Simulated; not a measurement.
**GaAs: one atom moved over a plane**

This session takes GaAs and sets out to map the energy of atom 2 (As) over a plane.

Program: an electronic-structure code. Level of theory: DFT r2SCAN, scalar-relativistic, plane waves, PAW. These are calculated values, not measurements.

1 further run of the same task is left out (set aside as unsound or not needed).

## (1) Starting point

The structure is cubic, space group F-43m (No. 216). Conventional cell: a = 5.654 Å, b = 5.654 Å, c = 5.654 Å, α = 90.00°, β = 90.00°, γ = 90.00°. Around Ga (site symmetry -43m) lie 4 As at 2.45 Å. As (site symmetry -43m) is surrounded by 4 Ga at 2.45 Å.

Structure file:

```cif
data_structure
_symmetry_space_group_name_H-M 'P 1'
_symmetry_Int_Tables_number 1
_cell_length_a 3.9978
_cell_length_b 3.9978
_cell_length_c 3.9978
_cell_angle_alpha 60.000
_cell_angle_beta 60.000
_cell_angle_gamma 60.000
_cell_volume 45.18
loop_
_atom_site_label
_atom_site_type_symbol
_atom_site_fract_x
_atom_site_fract_y
_atom_site_fract_z
_atom_site_occupancy
Ga1 Ga 0.00000 0.00000 0.00000 1
As1 As 0.75000 0.75000 0.75000 1
```

No relaxation comes first: the listed cell is the starting point.

## (2) Zero of energy

The reference gives a free energy of -8655.7539 eV, pressure 0.50 GPa, largest force 0.000 eV/Å and gap on the mesh 1.02 eV. It was computed beforehand with the settings of the runs below.

## (3) Next: one atom moved over a plane

Atom 2 (As) is moved by p along (1.000, 0.000, 0.000) and q along (0.000, 0.000, 1.000) (Å), all else fixed; its images in the other cells move with it. Points alike by symmetry are run once.

## (4) p = -0.450, q = -0.450

Input file input.yaml:

```yaml
crystal:
  lattice:
    - [0.0, 2.82685, 2.82685]
    - [2.82685, 0.0, 2.82685]
    - [2.82685, 2.82685, 0.0]
  atoms:
    - { symbol: Ga, position: [0.0, 0.0, 0.0] }
    - { symbol: As, position: [0.75, 0.5908122115, 0.75] }
basis:
  ecutwfc: 500
kpoints:
  mp_grid: { grid: [8, 8, 8] }
hamiltonian:
  xc: r2scan
scf:
  occupations: { method: gaussian, width: 0.05 }
output:
  forces: true
  stress: true
  eigenvalues: true
```

Started as:

```
$ dft run input.yaml --threads 1 --pin off --max-ram 2560MiB --backend cpu --events-out ev --progress --plain --runs-dir out
```

The program printed:

```text
Warning: RAYON_NUM_THREADS=1 ignored (pool sized by the plan → 1); use --threads N
Engine: dft, x86_64-unknown-linux-gnu
Pseudopotentials: kind: paw
Pseudopotential: Ga, paw, valence charge 13, recommended cutoff 500 eV (meta_gga), Ga.paw
Pseudopotential: As, paw, valence charge 15, recommended cutoff 500 eV (meta_gga), As.paw
Functional definition: r2SCAN
  parameter k0 = 0.174
  parameter k1 = 0.065
  parameter a1 = 4.9479
  exchange = r2scan_x(k0 = k0, k1 = k1, a1 = a1)
  correlation = r2scan_c
Crystal: 2 atoms, lattice volume = 45.179 Å³
Basis set: ecut = 500 eV, 1139 PW (Γ), exchange–correlation on 120×120×120 points (64 copies of the dense FFT grid, shifted against one another)
Bands: 18, of which v1, the nominal top of the filled ones, is band 14 counted from 1 (13 counted from 0)
Symmetry: 2 space group operations
Space group: Cm (ITA 8), of the structure as read, at distance tolerance 3.6e-5 Å
k-points: 150 of 512 (time reversal used)
Non-local potential: Ga, projectors of the file, l = 0: 2, l = 1: 2, l = 2: 3, l = 3: 1
Non-local potential: As, projectors of the file, l = 0: 2, l = 1: 2, l = 2: 3, l = 3: 1
PAW form: soft (Blöchl's): semilocal exchange-correlation on the pseudo side does not see the compensation charge
PAW frozen core: Ga, regenerated for the run's functional (the file was generated under x = pbe(κ = 0.804, μ = 0.2195149727645171), c = pbe(β = 0.06672455060314922))
PAW frozen core: As, regenerated for the run's functional (the file was generated under x = pbe(κ = 0.804, μ = 0.2195149727645171), c = pbe(β = 0.06672455060314922))
PAW one-centre angular grid: Ga, 590 points (default); XC on 160 Gauss nodes
PAW one-centre angular grid: As, 590 points (default); XC on 160 Gauss nodes
Initial density: superposition of atomic densities (neutral atoms: chi_scale 0, normalization atom), corrected by the library's trained network
Initial wavefunctions: pseudopotential atomic-orbital guess
Functional: x = r2scan, c = r2scan; τ floored in thin density (d = 2e-4 eV/Å³)
SCF iter   1: F=—  HF=-8653.664176 eV  |F-HF|=—  |Δ(HF+E_count)|=         —  Δρ=8.00e-3  dr2=1.32e-2  dr2_τ=8.44e-3  ethr=1.77e-3  ⟨swp⟩=5.7  Hψ=13076  notcnv=0
preconditioner: auto → Kerker (q_TF=auto, 2.519 Å⁻¹)  [metal: Δε(μ)=0.013 eV  Ē_g=16.646 eV  σ=0.050 eV  W_gap=0.14  n_scr=14 (ndim 8)  ℏωp=23.4 eV  f_vac=0.054  D(μ)=0.43/eV (n_scr^D=0)]
SCF iter   2: F=—  HF=-8653.673645 eV  |F-HF|=—  |Δ(HF+E_count)|=   9.47e-3  Δρ=3.24e-3  dr2=3.77e-3  dr2_τ=4.09e-5  ethr=4.72e-5  ⟨swp⟩=2.0  Hψ=6600  notcnv=0
SCF iter   3: F=—  HF=-8653.673520 eV  |F-HF|=—  |Δ(HF+E_count)|=   1.26e-4  Δρ=2.16e-3  dr2=1.57e-3  dr2_τ=6.99e-6  ethr=1.35e-5  ⟨swp⟩=2.0  Hψ=4051  notcnv=0
SCF iter   4: F=—  HF=-8653.673444 eV  |F-HF|=—  |Δ(HF+E_count)|=   7.53e-5  Δρ=4.22e-4  dr2=9.83e-5  dr2_τ=1.05e-6  ethr=5.59e-6  ⟨swp⟩=3.0  Hψ=4810  notcnv=0
SCF iter   5: F=—  HF=-8653.673423 eV  |F-HF|=—  |Δ(HF+E_count)|=   2.16e-5  Δρ=2.22e-4  dr2=2.39e-5  dr2_τ=2.48e-7  ethr=3.51e-7  ⟨swp⟩=2.0  Hψ=4803  notcnv=0
SCF iter   6: F=—  HF=-8653.673432 eV  |F-HF|=—  |Δ(HF+E_count)|=   9.06e-6  Δρ=7.21e-5  dr2=4.37e-6  dr2_τ=3.50e-8  ethr=8.54e-8  ⟨swp⟩=2.1  Hψ=3407  notcnv=0
SCF iter   7: F=—  HF=-8653.673433 eV  |F-HF|=—  |Δ(HF+E_count)|=   1.11e-6  Δρ=2.43e-5  dr2=3.58e-7  dr2_τ=3.62e-9  ethr=1.56e-8  ⟨swp⟩=2.0  Hψ=3303  notcnv=0
SCF iter   8: F=-8653.673433 eV  HF=-8653.673433 eV  |F-HF|=1.00e-8  |Δ(HF+E_count)|=   1.67e-7  Δρ=6.18e-6  dr2=1.90e-8  dr2_τ=1.46e-10  ethr=3.57e-10  ⟨swp⟩=5.5  Hψ=12532  notcnv=0
SCF 1 converged in 8 iterations: F = -8653.673433 eV  dr2 = 1.90e-8
SCF converged after 8 iterations
Free energy (F): -8653.673433 eV
Harris-Foulkes:  -8653.673433 eV  (|F-HF|=1.00e-8)
Internal energy: -8653.672883 eV  (E = F + TS)
E sigma→0 (E₀):  -8653.673158 eV
Entropy (-TS):   -0.000550 eV (-0.275 meV/atom)
Fermi energy:    8.398484 eV
--- Per-component energies (eV) ---
  E_band       = -340.085599
  E_kinetic    = 220.988827
  E_local      = -4015.085431  (includes V_loc(G=0)·N_el)
  E_nonlocal   = -244.140588
  E_hartree    = 2018.616173
  E_xc         = -137.994602
  E_vxc        = -145.857629  (∫ρ·V_xc dr)
  E_paw        = -3849.415579  (= ΣΔE_a)
  E_vpaw       = -200.873957  (= ΣTr[D̂ρ^β])
  E_aug_tail   = -0.000041  (compensation charges beyond the density's cutoff)
  E_vtau       = 7.650747  (kinetic-family band-sum trace: ∫τ·v_τ [+ j·A + Jᵃ·Aᵃ] dr)
  E_ewald      = -2644.531165
  E_core_change = -2.110478  (= ΣΔE_core)
  E_smearing   = -0.000550  (= −TS)
  E_closure    = 0.000000  (closes the sum)
  Σ components = -8653.673433   (vs F -8653.673433, Δ=0.00e0)
--- Forces (eV/Å), atoms counted from 1 ---
  atom   1  Ga    -4.98474612     6.22832921    -4.98474612
  atom   2  As     4.98478029    -6.22832032     4.98478029
  max |Σ_I F_I| component: 3.42e-5 eV/Å
--- Stress (GPa, compression-positive) ---
        9.666296     -17.128283      13.100455
      -17.128284      23.953875     -17.128284
       13.100455     -17.128283       9.666296
  P = ⅓ Tr σ = 14.4288 GPa (144.288 kbar)
--- Band table (eV; the first three rows and the last of 150) ---
  k-point 0: bands = ["-28.0696", "-28.0068", "-27.9503", "-27.8770", "-27.8762", "-8.4300", "-8.0030", "-7.9541", "-7.8571", "-7.8352", "-5.2967", "6.0297", "8.2260", "8.3909", "8.8549", "11.3111", "12.6158", "13.9404"]
  k-point 1: bands = ["-28.0696", "-28.0068", "-27.9503", "-27.8768", "-27.8762", "-8.4194", "-8.0020", "-7.9544", "-7.8542", "-7.8354", "-5.1390", "5.2980", "6.9119", "8.3447", "9.8225", "11.7294", "12.5470", "14.4089"]
  k-point 2: bands = ["-28.0695", "-28.0069", "-27.9504", "-27.8764", "-27.8760", "-8.3968", "-7.9981", "-7.9554", "-7.8486", "-7.8346", "-4.6923", "3.4750", "6.1992", "8.1964", "9.6237", "11.8094", "13.8737", "15.3602"]
  k-point 149: bands = ["-28.0694", "-28.0070", "-27.9493", "-27.8768", "-27.8751", "-8.4274", "-8.0083", "-7.9412", "-7.8718", "-7.8201", "-4.0383", "2.6777", "5.5522", "7.6266", "8.2750", "10.8840", "13.8345", "15.3955"]
```

It took 66 s on 1 thread of AMD EPYC (Zen 3), shared host; peak memory 0.59 GiB.

## (5) p = -0.450, q = 0.000

Changes to input.yaml since step 4:

```diff
@@ -7,3 +7,3 @@
     - { symbol: Ga, position: [0.0, 0.0, 0.0] }
-    - { symbol: As, position: [0.75, 0.5908122115, 0.75] }
+    - { symbol: As, position: [0.8295938943, 0.6704061057, 0.6704061057] }
 basis:
```

Started as:

```
$ dft run input.yaml --threads 1 --pin off --max-ram 2560MiB --backend cpu --events-out ev --progress --plain --runs-dir out
```

The program printed:

```text
[... 35 lines left out ...]
SCF 1 converged in 6 iterations: F = -8654.869115 eV  dr2 = 6.73e-8
SCF converged after 6 iterations
Free energy (F): -8654.869115 eV
Harris-Foulkes:  -8654.869114 eV  (|F-HF|=1.28e-7)
Internal energy: -8654.868961 eV  (E = F + TS)
E sigma→0 (E₀):  -8654.869038 eV
Entropy (-TS):   -0.000154 eV (-0.077 meV/atom)
Fermi energy:    8.588773 eV
--- Per-component energies (eV) ---
  E_band       = -335.490737
  E_kinetic    = 219.677251
  E_local      = -3962.165715  (includes V_loc(G=0)·N_el)
  E_nonlocal   = -243.507232
  E_hartree    = 1995.613523
  E_xc         = -137.205202
  E_vxc        = -144.739464  (∫ρ·V_xc dr)
  E_paw        = -3850.860646  (= ΣΔE_a)
  E_vpaw       = -203.552251  (= ΣTr[D̂ρ^β])
  E_aug_tail   = -0.000040  (compensation charges beyond the density's cutoff)
  E_vtau       = 7.569265  (kinetic-family band-sum trace: ∫τ·v_τ [+ j·A + Jᵃ·Aᵃ] dr)
  E_ewald      = -2674.310422
  E_core_change = -2.110478  (= ΣΔE_core)
  E_smearing   = -0.000154  (= −TS)
  E_closure    = -0.000000  (closes the sum)
  Σ components = -8654.869115   (vs F -8654.869115, Δ=0.00e0)
--- Forces (eV/Å), atoms counted from 1 ---
  atom   1  Ga    -3.59406922     0.00000000     0.00000000
  atom   2  As     3.59408913    -0.00000000     0.00000000
  max |Σ_I F_I| component: 1.99e-5 eV/Å
--- Stress (GPa, compression-positive) ---
        1.525701      -0.000000      -0.000000
        0.000000       8.406884     -11.973082
       -0.000000     -11.973082       8.406884
  P = ⅓ Tr σ = 6.1132 GPa (61.132 kbar)
--- Band table (eV; the first three rows and the last of 95) ---
  k-point 0: bands = ["-27.9227", "-27.9123", "-27.8626", "-27.8295", "-27.8241", "-7.8409", "-7.7070", "-7.6070", "-7.5676", "-7.5606", "-5.2621", "6.2708", "8.2801", "8.5884", "8.9686", "11.6781", "11.9150", "13.2895"]
  k-point 1: bands = ["-27.9226", "-27.9125", "-27.8626", "-27.8294", "-27.8240", "-7.8247", "-7.7063", "-7.6041", "-7.5683", "-7.5616", "-5.0859", "4.9691", "7.6117", "8.3833", "10.1399", "11.9078", "12.1271", "13.6433"]
  k-point 2: bands = ["-27.9221", "-27.9130", "-27.8624", "-27.8290", "-27.8240", "-7.7952", "-7.6982", "-7.5991", "-7.5699", "-7.5623", "-4.5714", "2.8583", "6.9351", "8.0083", "10.2177", "12.2552", "13.4514", "14.8851"]
  k-point 94: bands = ["-27.9213", "-27.9136", "-27.8626", "-27.8289", "-27.8227", "-7.7793", "-7.6622", "-7.5924", "-7.5819", "-7.5621", "-2.8257", "0.7007", "4.6386", "4.7434", "11.9216", "12.2629", "14.9706", "15.2266"]
```

Run time: 42 s. Hardware: 1 thread of AMD EPYC (Zen 3), shared host; peak memory 0.54 GiB.

## (6) Point p = -0.450, q = -0.225

Changes to input.yaml since step 5:

```diff
@@ -7,3 +7,3 @@
     - { symbol: Ga, position: [0.0, 0.0, 0.0] }
-    - { symbol: As, position: [0.8295938943, 0.6704061057, 0.6704061057] }
+    - { symbol: As, position: [0.7897969471, 0.6306091586, 0.7102030529] }
 basis:
```

Started as:

```
$ dft run input.yaml --threads 1 --pin off --max-ram 2560MiB --backend cpu --events-out ev --progress --plain --runs-dir out
```

The program printed:

```text
[... 36 lines left out ...]
SCF 1 converged in 8 iterations: F = -8654.556308 eV  dr2 = 2.27e-8
SCF converged after 8 iterations
Free energy (F): -8654.556308 eV
Harris-Foulkes:  -8654.556308 eV  (|F-HF|=1.00e-8)
Internal energy: -8654.556080 eV  (E = F + TS)
E sigma→0 (E₀):  -8654.556194 eV
Entropy (-TS):   -0.000228 eV (-0.114 meV/atom)
Fermi energy:    8.541255 eV
--- Per-component energies (eV) ---
  E_band       = -336.728990
  E_kinetic    = 220.019435
  E_local      = -3976.108608  (includes V_loc(G=0)·N_el)
  E_nonlocal   = -243.677890
  E_hartree    = 2001.660393
  E_xc         = -137.409088
  E_vxc        = -145.028687  (∫ρ·V_xc dr)
  E_paw        = -3850.478974  (= ΣΔE_a)
  E_vpaw       = -202.845313  (= ΣTr[D̂ρ^β])
  E_aug_tail   = -0.000043  (compensation charges beyond the density's cutoff)
  E_vtau       = 7.590753  (kinetic-family band-sum trace: ∫τ·v_τ [+ j·A + Jᵃ·Aᵃ] dr)
  E_ewald      = -2666.450827
  E_core_change = -2.110478  (= ΣΔE_core)
  E_smearing   = -0.000228  (= −TS)
  E_closure    = -0.000000  (closes the sum)
  Σ components = -8654.556308   (vs F -8654.556308, Δ=0.00e0)
--- Forces (eV/Å), atoms counted from 1 ---
  atom   1  Ga    -3.93764906     2.94112940    -2.73820289
  atom   2  As     3.93768945    -2.94111597     2.73822603
  max |Σ_I F_I| component: 4.04e-5 eV/Å
--- Stress (GPa, compression-positive) ---
        3.624892      -7.861245       6.954846
       -7.861246      12.368533     -13.480849
        6.954846     -13.480849       8.837877
  P = ⅓ Tr σ = 8.2771 GPa (82.771 kbar)
--- Band table (eV; the first three rows and the last of 260) ---
  k-point 0: bands = ["-27.9647", "-27.9322", "-27.8845", "-27.8400", "-27.8371", "-8.0194", "-7.7656", "-7.7052", "-7.6472", "-7.6387", "-5.2732", "6.2298", "8.2160", "8.5645", "8.9255", "11.5464", "12.1180", "13.4790"]
  k-point 1: bands = ["-27.9646", "-27.9323", "-27.8846", "-27.8398", "-27.8371", "-8.0054", "-7.7647", "-7.7051", "-7.6470", "-7.6380", "-5.1051", "5.1447", "7.3078", "8.4206", "10.0197", "11.7797", "12.2033", "13.9738"]
  k-point 2: bands = ["-27.9643", "-27.9326", "-27.8846", "-27.8393", "-27.8370", "-7.9769", "-7.7597", "-7.7060", "-7.6475", "-7.6340", "-4.6211", "3.1378", "6.6486", "8.1706", "9.8896", "11.9059", "13.6592", "15.1210"]
  k-point 259: bands = ["-27.9644", "-27.9321", "-27.8837", "-27.8394", "-27.8362", "-8.0335", "-7.7625", "-7.7066", "-7.6514", "-7.6250", "-3.8979", "2.4014", "5.6085", "7.5437", "8.5251", "11.2495", "13.7175", "15.5828"]
```

Run time: 2.1 min. Hardware: 1 thread of AMD EPYC (Zen 3), shared host; peak memory 0.69 GiB.

## (7) At p = -0.225, q = 0.000

Changes to input.yaml since step 6:

```diff
@@ -7,3 +7,3 @@
     - { symbol: Ga, position: [0.0, 0.0, 0.0] }
-    - { symbol: As, position: [0.7897969471, 0.6306091586, 0.7102030529] }
+    - { symbol: As, position: [0.7897969471, 0.7102030529, 0.7102030529] }
 basis:
@@ -20 +20,5 @@
   eigenvalues: true
+  write_density: true
+  write_potential: true
+  elf: true
+  volumetric_format: npy
```

Started as:

```
$ dft run input.yaml --threads 1 --pin off --max-ram 2560MiB --backend cpu --events-out ev --progress --plain --runs-dir out
```

The program printed:

```text
Warning: RAYON_NUM_THREADS=1 ignored (pool sized by the plan → 1); use --threads N
[... 10 set-up lines as earlier in the session ...]
Crystal: 2 atoms, lattice volume = 45.179 Å³
Basis set: ecut = 500 eV, 1139 PW (Γ), exchange–correlation on 120×120×120 points (64 copies of the dense FFT grid, shifted against one another)
Bands: 18, of which v1, the nominal top of the filled ones, is band 14 counted from 1 (13 counted from 0)
Symmetry: 4 space group operations
Space group: Imm2 (ITA 44), of the structure as read, at distance tolerance 3.6e-5 Å
k-points: 95 of 512 (time reversal used)
[... 10 set-up lines as earlier in the session ...]
SCF iter   1: F=—  HF=-8655.509055 eV  |F-HF|=—  |Δ(HF+E_count)|=         —  Δρ=8.04e-3  dr2=1.08e-2  dr2_τ=4.70e-3  ethr=1.77e-3  ⟨swp⟩=5.7  Hψ=8399  notcnv=0
preconditioner: auto → none  [insulator: Δε(μ)=0.408 eV  Ē_g=16.382 eV  σ=0.050 eV  W_gap=1.00  n_scr=14 (ndim 8)  ℏωp=23.4 eV  f_vac=0.082  D(μ)=0.00/eV (n_scr^D=0)  ε∞_Penn≈3.0]
SCF iter   2: F=—  HF=-8655.518585 eV  |F-HF|=—  |Δ(HF+E_count)|=   9.53e-3  Δρ=1.70e-3  dr2=1.42e-3  dr2_τ=3.75e-5  ethr=3.86e-5  ⟨swp⟩=2.0  Hψ=4180  notcnv=0
SCF iter   3: F=—  HF=-8655.518205 eV  |F-HF|=—  |Δ(HF+E_count)|=   3.81e-4  Δρ=1.54e-3  dr2=3.86e-4  dr2_τ=3.77e-6  ethr=5.06e-6  ⟨swp⟩=2.0  Hψ=2620  notcnv=0
SCF iter   4: F=—  HF=-8655.518388 eV  |F-HF|=—  |Δ(HF+E_count)|=   1.84e-4  Δρ=3.17e-4  dr2=2.94e-5  dr2_τ=5.43e-7  ethr=1.38e-6  ⟨swp⟩=2.6  Hψ=3083  notcnv=0
SCF iter   5: F=—  HF=-8655.518376 eV  |F-HF|=—  |Δ(HF+E_count)|=   1.20e-5  Δρ=5.19e-5  dr2=1.34e-6  dr2_τ=1.14e-8  ethr=1.05e-7  ⟨swp⟩=2.0  Hψ=3040  notcnv=0
SCF iter   6: F=—  HF=-8655.518376 eV  |F-HF|=—  |Δ(HF+E_count)|=   4.01e-7  Δρ=1.69e-5  dr2=1.91e-7  dr2_τ=3.06e-9  ethr=4.79e-9  ⟨swp⟩=2.0  Hψ=3040  notcnv=0
SCF iter   7: F=-8655.518376 eV  HF=-8655.518376 eV  |F-HF|=6.93e-9  |Δ(HF+E_count)|=   3.27e-8  Δρ=4.13e-6  dr2=1.16e-8  dr2_τ=4.77e-11  ethr=3.57e-10  ⟨swp⟩=8.7  Hψ=10691  notcnv=0
SCF 1 converged in 7 iterations: F = -8655.518376 eV  dr2 = 1.16e-8
SCF converged after 7 iterations
Free energy (F): -8655.518376 eV
Harris-Foulkes:  -8655.518376 eV  (|F-HF|=6.93e-9)
Internal energy: -8655.518376 eV  (E = F + TS)
E sigma→0 (E₀):  -8655.518376 eV
Fermi energy:    8.718118 eV
--- Per-component energies (eV) ---
  E_band       = -332.273098
  E_kinetic    = 218.897984
  E_local      = -3930.586006  (includes V_loc(G=0)·N_el)
  E_nonlocal   = -243.052967
  E_hartree    = 1982.090412
  E_xc         = -136.791952
  E_vxc        = -144.166679  (∫ρ·V_xc dr)
  E_paw        = -3851.704075  (= ΣΔE_a)
  E_vpaw       = -205.074801  (= ΣTr[D̂ρ^β])
  E_aug_tail   = -0.000043  (compensation charges beyond the density's cutoff)
  E_vtau       = 7.528677  (kinetic-family band-sum trace: ∫τ·v_τ [+ j·A + Jᵃ·Aᵃ] dr)
  E_ewald      = -2692.261252
  E_core_change = -2.110478  (= ΣΔE_core)
  E_smearing   = -0.000000  (= −TS)
  E_closure    = 0.000000  (closes the sum)
  Σ components = -8655.518376   (vs F -8655.518376, Δ=0.00e0)
--- Forces (eV/Å), atoms counted from 1 ---
  atom   1  Ga    -2.05059477     0.00000000    -0.00000000
  atom   2  As     2.05059631    -0.00000000     0.00000000
  max |Σ_I F_I| component: 1.54e-6 eV/Å
--- Stress (GPa, compression-positive) ---
        0.764433       0.000000      -0.000000
        0.000000       2.571657      -5.771999
       -0.000000      -5.771999       2.571657
  P = ⅓ Tr σ = 1.9692 GPa (19.692 kbar)
--- Band table (eV; the first three rows and the last of 95) ---
  k-point 0: bands = ["-27.8742", "-27.8721", "-27.8414", "-27.8330", "-27.8260", "-7.4429", "-7.4190", "-7.3693", "-7.3059", "-7.3021", "-5.2673", "7.1415", "8.0405", "8.4831", "8.9531", "11.7012", "11.8914", "12.5782"]
  k-point 1: bands = ["-27.8742", "-27.8720", "-27.8413", "-27.8328", "-27.8260", "-7.4529", "-7.4107", "-7.3658", "-7.3064", "-7.3026", "-5.0763", "5.5780", "7.5343", "8.2135", "10.0448", "12.0461", "12.2393", "12.9937"]
  k-point 2: bands = ["-27.8742", "-27.8715", "-27.8413", "-27.8324", "-27.8261", "-7.4740", "-7.3932", "-7.3585", "-7.3070", "-7.3026", "-4.5330", "3.3360", "6.9753", "7.7340", "10.0364", "12.4785", "13.4445", "14.4224"]
  k-point 94: bands = ["-27.8741", "-27.8706", "-27.8415", "-27.8323", "-27.8248", "-7.5102", "-7.3553", "-7.3498", "-7.3170", "-7.3011", "-2.6454", "1.0160", "4.3980", "4.5671", "12.5614", "12.7111", "14.3128", "14.7236"]
```

Wall time 65 s (1 thread of AMD EPYC (Zen 3), shared host); peak memory 0.53 GiB.

Axes a, b and c in the maps are those of this run's conventional cell (a, b, c = 3.998, 3.998, 5.654 Å).

Density in a lattice plane of the grid's cell (edges 4.00 and 5.65 Å, at 0.000 of the third edge), which holds Ga and As.

Ten even steps from ' ' (0.02 e/Å³) to '@' (52.47 e/Å³):
```
==::                          ::
                                
                                
                ..              
              ::==::            
            ..--++--..          
              ..::..            
                                
                                
                                
                                
                                
                                
                                
                                
                                
                                
                                
==::                          ::
@@++..                      ..++
```
Columns run along the first of these edges and rows up along the second, over one cell in 16 and 20 even steps from the bottom left corner. Atoms in the plane (fractional): Ga at (0.00, 0.00), As at (0.50, 0.71).

ELF in the same plane.

Values, 12 rows by 8 columns:
```
0.07 0.18 0.45 0.72 0.67 0.72 0.45 0.18
0.23 0.37 0.78 0.71 0.56 0.71 0.79 0.37
0.26 0.56 0.74 0.43 0.16 0.43 0.74 0.56
0.09 0.42 0.64 0.42 0.19 0.42 0.64 0.41
0.03 0.22 0.56 0.60 0.54 0.60 0.56 0.22
0.01 0.06 0.31 0.55 0.61 0.55 0.31 0.06
0.01 0.02 0.05 0.18 0.27 0.18 0.05 0.02
0.05 0.04 0.02 0.03 0.04 0.03 0.02 0.04
0.21 0.16 0.07 0.02 0.01 0.02 0.07 0.16
0.25 0.24 0.19 0.05 0.01 0.05 0.19 0.25
0.08 0.20 0.22 0.14 0.07 0.14 0.22 0.20
0.41 0.09 0.24 0.38 0.37 0.38 0.24 0.09
```
Columns run along the first of these edges and rows up along the second, over one cell in 8 and 12 even steps from the bottom left corner. Atoms in the plane (fractional): Ga at (0.00, 0.00), As at (0.50, 0.71).

Both are smooth fields of the valence electrons: close to the nuclei they are not physical.

Maxima of ELF outside the ion cores: 0.80 on the As–Ga line, 1.2 Å from As.

(Continued in part 2 of 2.)
